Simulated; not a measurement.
# ZrB2 (AlB2 type): zero-pressure volume and bulk modulus with r²SCAN + rVV10

Aim: take the cell of ZrB2 (AlB2 type) to zero pressure with r²SCAN + rVV10, then fit an equation of state.

Computed with an electronic-structure code (DFT r²SCAN + rVV10, scalar-relativistic, plane waves, PAW, unless a step's input says otherwise).

1 further run of the same task is left out (set aside as unsound or not needed). Runs told in other sessions of the task aren't counted.

## (1) The starting structure

Symmetry: P6/mmm, No. 191, hexagonal system. Conventional cell: a = 3.163 Å, b = 3.163 Å, c = 3.524 Å, α = 90.00°, β = 90.00°, γ = 120.00°. Zr (site symmetry 6/mmm) has 12 B at 2.54 Å in its first shell of neighbours. Around B (site symmetry -6m2) lie 3 B at 1.83 Å and 6 Zr at 2.54 Å.

Structure file:

```xyz
3
Lattice="3.1632 0.0000 0.0000 -1.5816 2.7394 0.0000 0.0000 0.0000 3.5240" Properties=species:S:1:pos:R:3 pbc="T T T"
Zr    0.0000    0.0000    0.0000
B     0.0000    1.8263    1.7620
B     1.5816    0.9131    1.7620
```

An earlier run on this cell at PBE gave 2.42 GPa at 10.179 Å³/atom (8×8×8 mesh), metallic.

## (2) At the given cell

Contents of input.yaml:

```yaml
crystal:
  lattice:
    - [3.1632195451, 0.0, 0.0]
    - [-1.5816097725, 2.7394284838, 0.0]
    - [0.0, 0.0, 3.5239748476]
  atoms:
    - { symbol: Zr, position: [0.0, 0.0, 0.0] }
    - { symbol: B, position: [0.3333333333, 0.6666666667, 0.5] }
    - { symbol: B, position: [0.6666666667, 0.3333333333, 0.5] }
basis:
  ecutwfc: 500
  ecutrho_ratio: 4
kpoints:
  mp_grid: { grid: [8, 8, 8] }
hamiltonian:
  xc: r2scan
  dispersion: rvv10
scf:
  occupations: { method: gaussian, width: 0.05 }
output:
  forces: true
  stress: true
  eigenvalues: true
relax:
  f_tol: 0.02
  max_steps: 40
  cell: { stress_tol: 0.2, fix: [volume] }
```

Launch:

```sh
$ dft run input.yaml --threads 4 --pin off --max-ram 8192MiB --backend cpu --events-out ev --progress --plain --runs-dir out
```

After this run come: A step to a new volume; A step to a new volume; Volume × 0.98 of the new zero; Volume × 1.02 of the new zero; Volume × 0.96 of the new zero; Volume × 1.04 of the new zero.

What does the calculation give? Wanted: V0; B0; gap on the mesh.

**Answer**, as computed:

```
       quantity           value
             V0  10.241 Å³/atom
             B0         245 GPa
gap on the mesh    none (metal)
    time in all            27 s
```

In words: r²SCAN + rVV10 puts the minimum at 10.24 Å³/atom, +0.6 % from the cell given, which stood at 2.4 GPa under PBE, with a bulk modulus of 245 GPa. Measured lattice constant a of ZrB2: 3.167 Å (ceramic; “Chemical Bonding in Epitaxial ZrB2 Studied by X-ray Spectroscopy”, 2018, arxiv:1801.08663). This calculation gives 3.167 Å (0.0 %). The calculation is for 0 K without zero-point motion.

**Sources of the measured values.**

From “Chemical Bonding in Epitaxial ZrB2 Studied by X-ray Spectroscopy”, 2018, arxiv:1801.08663, for a ceramic of ZrB2: lattice constant a 3.167 Å.

Time and hardware: 8 of the runs behind this (inputs of 3 atoms) took 1.6 to 4.4 s of wall time each (median 3.8 s), on 4 threads of Arm Neoverse V2. Among them: PBE fixed-volume relaxation, 1.6 s. The hosts were shared with other jobs. The program was a development build.
